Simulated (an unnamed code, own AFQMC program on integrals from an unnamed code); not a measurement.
# BGeH (singlet): AFQMC on the coupled-cluster ladder at distance Ge1–B2 = 2.109 Å, cc-pVDZ

How near does AFQMC come to the top of the ladder for BGeH (singlet)?

The runs use the unnamed code, Gaussian basis, and an in-house AFQMC program on its integrals; all values are calculated; cc-pVDZ, frozen cores.

The runs, in order: PBE (unrestricted); r2SCAN (unrestricted); PBE0 (unrestricted); B3LYP (unrestricted); wB97M-V (unrestricted); B2PLYP (unrestricted); CCSD(T) on RHF; CCSDT(Q) on RHF; Phaseless AFQMC, CISD trial on RHF; Phaseless AFQMC, single-determinant trial on RHF; Free-projection AFQMC, CISD trial on RHF; Phaseless AFQMC, CID trial on RHF; Phaseless AFQMC, CID trial on RHF; UHF; CCSD(T) on UHF; CCSDT(Q) on UHF; Phaseless AFQMC, CISD trial on UHF; Phaseless AFQMC, single-determinant trial on UHF; Free-projection AFQMC, CISD trial on UHF; Phaseless AFQMC, CID trial on UHF; Phaseless AFQMC, CID trial on UHF.

6 further runs of the same task are left out: 6 that didn't finish.

**1. The system**

The geometry derives from a PBE0/def2-TZVP stationary point (not a proven minimum). One bond is set to the value named and the two fragments are kept rigid. No spin-orbit coupling is included. The filled d shell of Ge may be among the frozen orbitals whatever the setting's name suggests; the logs give the count.

3 atoms, charge 0, spin multiplicity 1.

Atoms are counted from 1 here; the program's logs count them from 0.

Bond lengths: Ge1–B2 2.109 Å, B2–H3 1.188 Å. Angles: Ge1–B2–H3 180.0°.

**2. PBE (unrestricted)**

Contents of in.yaml:

```yaml
crystal:
  periodic: [false, false, false]
  atoms:
    - {symbol: Ge, position_ang: [0.000000, 0.000000, 1.801950]}
    - {symbol: B, position_ang: [0.000000, 0.000000, -0.307050]}
    - {symbol: H, position_ang: [0.000000, 0.000000, -1.494899]}
basis:
  gaussian: {orbitals: cc-pVDZ}
magnetization: {spin_polarized: true, initial_magnetization: 0}
hamiltonian: {xc: {name: PBE}}
output: {orbitals: {seedname: orbitals}}
```

Launch:

```bash
$ dft run in.yaml --threads 1 --pin off --events-out ev --progress --plain --max-ram 1382MiB
```

Standard output, cut to the lines that bear on the results:

```text
Functional definition: PBE
  name "PBE"
  cite "Perdew, Burke & Ernzerhof, Phys. Rev. Lett. 77, 3865 (1996) doi:10.1103/PhysRevLett.77.3865"
  parent pbe
[...]
587 factors; their error is unknown
[...]
mean field -57196.78679252 eV, -2101.9431452507 hartree, gradient 2.4e-5 eV, S^2 1.003731; 7 other end points of the search recorded, 0 dependent functions left out
reference -57196.78681847 eV, -2101.9431462041 hartree; 19, 19 occupied and 27, 27 virtual orbitals, 587 factors
Total energy: -57196.78681847 eV, -2101.9431462041 hartree
```

Wall time 4 s (1 thread of Intel Xeon Platinum 8488C (Sapphire Rapids), shared host).

From the report: ⟨S²⟩ of the determinant 1.004 (pure singlet: 0.00). The determinant is far from a pure spin state, so its energy mixes those of several spin states (harmless only where they are near-degenerate, as at dissociation).

**3. r2SCAN (unrestricted)**

Edit in.yaml of step 2 so:

```diff
@@ -9,3 +9,2 @@
 magnetization: {spin_polarized: true, initial_magnetization: 0}
-hamiltonian: {xc: {name: PBE}}
-output: {orbitals: {seedname: orbitals}}
+hamiltonian: {xc: {name: r2SCAN}}
```

Launched as before.

Standard output, cut to the lines that bear on the results:

```text
Functional definition: r2SCAN
  name "r2SCAN"
  cite "Furness, Kaplan, Ning, Perdew & Sun, J. Phys. Chem. Lett. 11, 8208 (2020) doi:10.1021/acs.jpclett.0c02405"
  cite "Furness, Kaplan, Ning, Perdew & Sun, J. Phys. Chem. Lett. 11, 9248 (2020) doi:10.1021/acs.jpclett.0c03077"
  parent r2scan
[...]
587 factors; their error is unknown
[...]
mean field -57205.72794926 eV, -2102.2717267003 hartree, gradient 7.6e-6 eV, S^2 1.008222; 6 other end points of the search recorded, 0 dependent functions left out
reference -57205.72795838 eV, -2102.2717270352 hartree; 19, 19 occupied and 27, 27 virtual orbitals, 587 factors
Total energy: -57205.72795838 eV, -2102.2717270352 hartree
```

It took 9 s on 1 thread of Intel Xeon Platinum 8488C (Sapphire Rapids), shared host.

From the report: ⟨S²⟩ of the determinant 1.008 (pure singlet: 0.00). The determinant is far from a pure spin state, so its energy mixes those of several spin states (harmless only where they are near-degenerate, as at dissociation).

**4. PBE0 (unrestricted)**

Edit in.yaml of step 3 so:

```diff
@@ -9,2 +9,3 @@
 magnetization: {spin_polarized: true, initial_magnetization: 0}
-hamiltonian: {xc: {name: r2SCAN}}
+hamiltonian: {xc: {name: PBE0}}
+output: {orbitals: {seedname: orbitals}}
```

Same command.

Standard output, cut to the lines that bear on the results:

```text
Functional definition: PBE0
  name "PBE0"
  cite "Adamo & Barone, J. Chem. Phys. 110, 6158 (1999) doi:10.1063/1.478522"
  cite "Perdew, Burke & Ernzerhof, Phys. Rev. Lett. 77, 3865 (1996) doi:10.1103/PhysRevLett.77.3865"
  parent pbe
[...]
506 factors; integrals over basis functions are off by at most 7.6e-4 eV
[...]
mean field -57198.30751436 eV, -2101.9990307473 hartree, gradient 6.1e-5 eV, S^2 1.004715; 6 other end points of the search recorded, 0 dependent functions left out
reference -57198.30753392 eV, -2101.9990314661 hartree; 19, 19 occupied and 27, 27 virtual orbitals, 506 factors
Total energy: -57198.30753392 eV, -2101.9990314661 hartree
```

It took 4.5 s on 1 thread of Intel Xeon Platinum 8488C (Sapphire Rapids), shared host.

From the report: ⟨S²⟩ of the determinant 1.005 (pure singlet: 0.00). The determinant is far from a pure spin state, so its energy mixes those of several spin states (harmless only where they are near-degenerate, as at dissociation).

**5. B3LYP (unrestricted)**

Edit in.yaml of step 4 so:

```diff
@@ -9,3 +9,2 @@
 magnetization: {spin_polarized: true, initial_magnetization: 0}
-hamiltonian: {xc: {name: PBE0}}
-output: {orbitals: {seedname: orbitals}}
+hamiltonian: {xc: {name: B3LYP}}
```

Launched as before.

Standard output, cut to the lines that bear on the results:

```text
Functional definition: B3LYP
  name "B3LYP"
  cite "Stephens, Devlin, Chabalowski & Frisch, J. Phys. Chem. 98, 11623 (1994) doi:10.1021/j100096a001"
  cite "Becke, Phys. Rev. A 38, 3098 (1988) doi:10.1103/PhysRevA.38.3098"
  cite "Lee, Yang & Parr, Phys. Rev. B 37, 785 (1988) doi:10.1103/PhysRevB.37.785"
  cite "Vosko, Wilk & Nusair, Can. J. Phys. 58, 1200 (1980) doi:10.1139/p80-159"
[...]
506 factors; integrals over basis functions are off by at most 7.6e-4 eV
[...]
mean field -57207.94957475 eV, -2102.3533699310 hartree, gradient 5.1e-5 eV, S^2 1.003168; 5 other end points of the search recorded, 0 dependent functions left out
reference -57207.94975606 eV, -2102.3533765942 hartree; 19, 19 occupied and 27, 27 virtual orbitals, 506 factors
Total energy: -57207.94975606 eV, -2102.3533765942 hartree
```

It took 4.5 s on 1 thread of Intel Xeon Platinum 8488C (Sapphire Rapids), shared host.

From the report: ⟨S²⟩ of the determinant 1.003 (pure singlet: 0.00). The determinant is far from a pure spin state, so its energy mixes those of several spin states (harmless only where they are near-degenerate, as at dissociation).

**6. wB97M-V (unrestricted)**

Edit in.yaml of step 5 so:

```diff
@@ -9,2 +9,3 @@
 magnetization: {spin_polarized: true, initial_magnetization: 0}
-hamiltonian: {xc: {name: B3LYP}}
+hamiltonian: {xc: {name: wB97M-V}}
+output: {orbitals: {seedname: orbitals}}
```

Launched as before.

Standard output, cut to the lines that bear on the results:

```text
Functional definition: wB97M-V
  name "wB97M-V"
  cite "Mardirossian & Head-Gordon, J. Chem. Phys. 144, 214110 (2016) doi:10.1063/1.4952647"
  cite "Becke, J. Chem. Phys. 107, 8554 (1997) doi:10.1063/1.475007"
  cite "Vydrov & Van Voorhis, J. Chem. Phys. 133, 244103 (2010) doi:10.1063/1.3521275"
  # Of w^i u^j: cxij and so on, Table III.
[...]
  gx(w, u) = 1 - cx + cx01*u + cx10*w
[...]
506 factors; integrals over basis functions are off by at most 7.6e-4 eV
148 factors; integrals over basis functions are off by at most 8.5e-6 eV
[...]
mean field -57202.84056198 eV, -2102.1656171747 hartree, gradient 1.2e-5 eV, S^2 1.002385; 6 other end points of the search recorded, 0 dependent functions left out
reference -57202.84059186 eV, -2102.1656182730 hartree; 19, 19 occupied and 27, 27 virtual orbitals, 506 factors
Total energy: -57202.84059186 eV, -2102.1656182730 hartree
```

It took 14 s on 1 thread of Intel Xeon Platinum 8488C (Sapphire Rapids), shared host.

From the report: ⟨S²⟩ of the determinant 1.002 (pure singlet: 0.00). The determinant is far from a pure spin state, so its energy mixes those of several spin states (harmless only where they are near-degenerate, as at dissociation).

**7. B2PLYP (unrestricted)**

Edit in.yaml of step 6 so:

```diff
@@ -9,3 +9,3 @@
 magnetization: {spin_polarized: true, initial_magnetization: 0}
-hamiltonian: {xc: {name: wB97M-V}}
-output: {orbitals: {seedname: orbitals}}
+hamiltonian: {xc: {name: B2PLYP}}
+correlation: {electrons: outside_noble_gas}
```

The command is unchanged.

Standard output, cut to the lines that bear on the results:

```text
Functional definition: B2PLYP
  name "B2PLYP"
  cite "Grimme, J. Chem. Phys. 124, 034108 (2006) doi:10.1063/1.2148954"
  cite "Becke, Phys. Rev. A 38, 3098 (1988) doi:10.1103/PhysRevA.38.3098"
  cite "Lee, Yang & Parr, Phys. Rev. B 37, 785 (1988) doi:10.1103/PhysRevB.37.785"
[...]
506 factors; integrals over basis functions are off by at most 7.6e-4 eV
[...]
mean field -57193.03088925 eV, -2101.8051183512 hartree, gradient 9.7e-7 eV, S^2 1.005377; 9 other end points of the search recorded, 0 dependent functions left out
15 core orbitals not correlated: weight in the atoms' cores, before any rotation towards them, 1.000 or more for the frozen orbitals, at most 0.000 for the correlated occupied ones
reference -57193.03100610 eV, -2101.8051226454 hartree; 4, 4 occupied and 27, 27 virtual orbitals, 506 factors
second order -4.63845224 eV of doubles, -0.00000000 eV of singles
Total energy: -57194.28338820 eV, -2101.8511468388 hartree
```

It took 6 s on 1 thread of Intel Xeon Platinum 8488C (Sapphire Rapids), shared host.

From the report: ⟨S²⟩ of the determinant 1.005 (pure singlet: 0.00). The determinant is far from a pure spin state, so its energy mixes those of several spin states (harmless only where they are near-degenerate, as at dissociation).

**8. CCSD(T) on RHF**

Edit in.yaml of step 7 so:

```diff
@@ -8,4 +8,3 @@
   gaussian: {orbitals: cc-pVDZ}
-magnetization: {spin_polarized: true, initial_magnetization: 0}
-hamiltonian: {xc: {name: B2PLYP}}
-correlation: {electrons: outside_noble_gas}
+magnetization: {spin_polarized: false}
+correlation: {method: ccsd_t, electrons: outside_noble_gas, hamiltonian_folder: ham}
```

Launched as before.

Standard output, cut to the lines that bear on the results:

```text
Functional definition: HF
  name "HF"
  cite "Fock, Z. Phys. 61, 126 (1930) doi:10.1007/BF01340294"
  parent pbe
[...]
506 factors; integrals over basis functions are off by at most 7.6e-4 eV
[...]
mean field -57156.60286596 eV, -2100.4664131873 hartree, gradient 7.5e-6 eV, S^2 0.000000; 6 other end points of the search recorded, 0 dependent functions left out; unrestricted orbitals would lower it
[...]
reference -57156.60286596 eV, -2100.4664131873 hartree; 4, 4 occupied and 27, 27 virtual orbitals, 506 factors
second order -3.83708692 eV of doubles, -0.00000000 eV of singles
cycle   1  -4.79497020 eV  change   -2.1e-4 eV  update   3.2e-3
[...]
cycle   8  -4.79651263 eV  change    4.4e-6 eV  update   5.0e-6
perturbative correction -0.21970191 eV, -0.0080738964 hartree
Total energy: -57161.61908051 eV, -2100.6507556716 hartree
```

Wall time 1.4 s (1 thread of Intel Xeon Platinum 8488C (Sapphire Rapids), shared host).

From the report: correlation -5.0162 eV; T1 0.023; largest double amplitude 0.20.

This run also writes the integrals to the folder ham.

**9. CCSDT(Q) on RHF**

Edit in.yaml of step 8 so:

```diff
@@ -9,2 +9,2 @@
 magnetization: {spin_polarized: false}
-correlation: {method: ccsd_t, electrons: outside_noble_gas, hamiltonian_folder: ham}
+correlation: {method: ccsdt_q, electrons: outside_noble_gas}
```

Same command.

Standard output, cut to the lines that bear on the results:

```text
Functional definition: HF
  name "HF"
  cite "Fock, Z. Phys. 61, 126 (1930) doi:10.1007/BF01340294"
  parent pbe
[...]
853 factors; integrals over basis functions are off by at most 1.8e-7 eV
[...]
mean field -57156.60288911 eV, -2100.4664140377 hartree, gradient 6.9e-6 eV, S^2 0.000000; 5 other end points of the search recorded, 0 dependent functions left out; unrestricted orbitals would lower it
[...]
reference -57156.60288911 eV, -2100.4664140377 hartree; 4, 4 occupied and 27, 27 virtual orbitals, 853 factors
second order -3.83710674 eV of doubles, -0.00000000 eV of singles
cycle   1  -4.43577681 eV  change   -6.0e-1 eV  update   9.9e-2
[...]
cycle  26  -5.10244358 eV  change    1.5e-7 eV  update   9.0e-8
perturbative correction -0.06483586 eV, -0.0023826739 hartree
WARN: these amplitudes may be one of several solutions (largest doubles amplitude 0.58, level shift 0.00 eV)
Total energy: -57161.77016855 eV, -2100.6563080546 hartree
```

It took 3.6 s on 1 thread of Intel Xeon Platinum 8488C (Sapphire Rapids), shared host.

From the report: correlation -5.1673 eV; T1 0.021; largest double amplitude 0.58. The report flags that the cluster equations may have other roots.

**10. Phaseless AFQMC, CISD trial on RHF**

It reads the integrals that the CCSD(T) run on this determinant wrote.

Launch:

```bash
$ afqmc ham --method phaseless --trial cisd --walkers 110 --populations 1 --least-time 40 --time-step 0.005 --steps-per-block 50 --equilibration-blocks 28 --max-blocks 300 --target-error 0.00034 --factor-cut 1e-05 --seed 3966 --release-times 0.24,0.51,0.99,1.62,2.4 --release-step 0.03 --release-every 4 --taylor-order 6
```

Standard output:

```text
orbitals 31  electrons 4 4  factors 231 of 506
reference energy -2100.46641319 Eh
CCSD correlation -0.17626833 Eh in 13 cycles, weight of the determinant in the CISD state 0.8419
energy of the start -2100.642682 Eh
 block  time / (1/Eh)  mean weight  energy / Eh
     1     0.250  0.9991  -2100.640641
     2     0.500  1.0010  -2100.640957
     3     0.750  1.0007  -2100.641717
     4     1.000  1.0005  -2100.642781
     5     1.250  1.0011  -2100.645117
     6     1.500  0.9998  -2100.648084
     7     1.750  0.9994  -2100.645562
     8     2.000  1.0002  -2100.646291
     9     2.250  0.9994  -2100.647078
    10     2.500  1.0001  -2100.647766
    17     4.250  0.9997  -2100.648069
    25     6.250  1.0008  -2100.646349
    33     8.250  1.0008  -2100.647887
    41    10.250  1.0004  -2100.652813
    49    12.250  1.0009  -2100.650819
    57    14.250  1.0001  -2100.653862
    65    16.250  1.0001  -2100.649934
    73    18.250  1.0003  -2100.657172
    81    20.250  1.0009  -2100.651498
    89    22.250  1.0001  -2100.654728
    97    24.250  0.9981  -2100.657870
   105    26.250  0.9995  -2100.650448
   113    28.250  0.9997  -2100.650775
   121    30.250  0.9995  -2100.650707
   129    32.250  0.9998  -2100.658379
   137    34.250  1.0017  -2100.654742
   145    36.250  0.9995  -2100.654967
   153    38.250  0.9994  -2100.649302
   161    40.250  1.0000  -2100.650978
   169    42.250  1.0002  -2100.655527
   177    44.250  1.0022  -2100.667389
   185    46.250  0.9992  -2100.653781
   193    48.250  0.9989  -2100.656287
   201    50.250  0.9997  -2100.646281
   209    52.250  0.9994  -2100.652736
   217    54.250  0.9991  -2100.655998
   225    56.250  0.9994  -2100.653535
   233    58.250  1.0010  -2100.652210
   241    60.250  1.0015  -2100.649698
   249    62.250  1.0003  -2100.651342
   257    64.250  0.9991  -2100.657096
   265    66.250  1.0007  -2100.653238
   273    68.250  0.9985  -2100.654790
   281    70.250  1.0003  -2100.651208
   289    72.250  0.9995  -2100.651467
   297    74.250  0.9999  -2100.647038
   305    76.250  1.0014  -2100.648767
   313    78.250  0.9997  -2100.650050
   321    80.250  1.0003  -2100.650413
blocks merged  error / Eh  count
     1  0.000215  300
     2  0.000274  150
     4  0.000338  75
     8  0.000404  37
    16  0.000464  18
    32  0.000545  9
released: time / (1/Eh)  energy / Eh  error  mean overlap
  0.24  -2100.653207  0.000443  0.9966
  0.51  -2100.653938  0.000505  0.9948
  0.99  -2100.653867  0.000497  0.9950
  1.62  -2100.654029  0.000570  0.9939
  2.40  -2100.654825  0.000920  0.9806
energy -2100.652582 +/- 0.000464 Eh
```

Energy -57161.6688 ± 0.0126 eV. Caveats: constraint bias not in the error.

(Continued in part 2 of 3.)
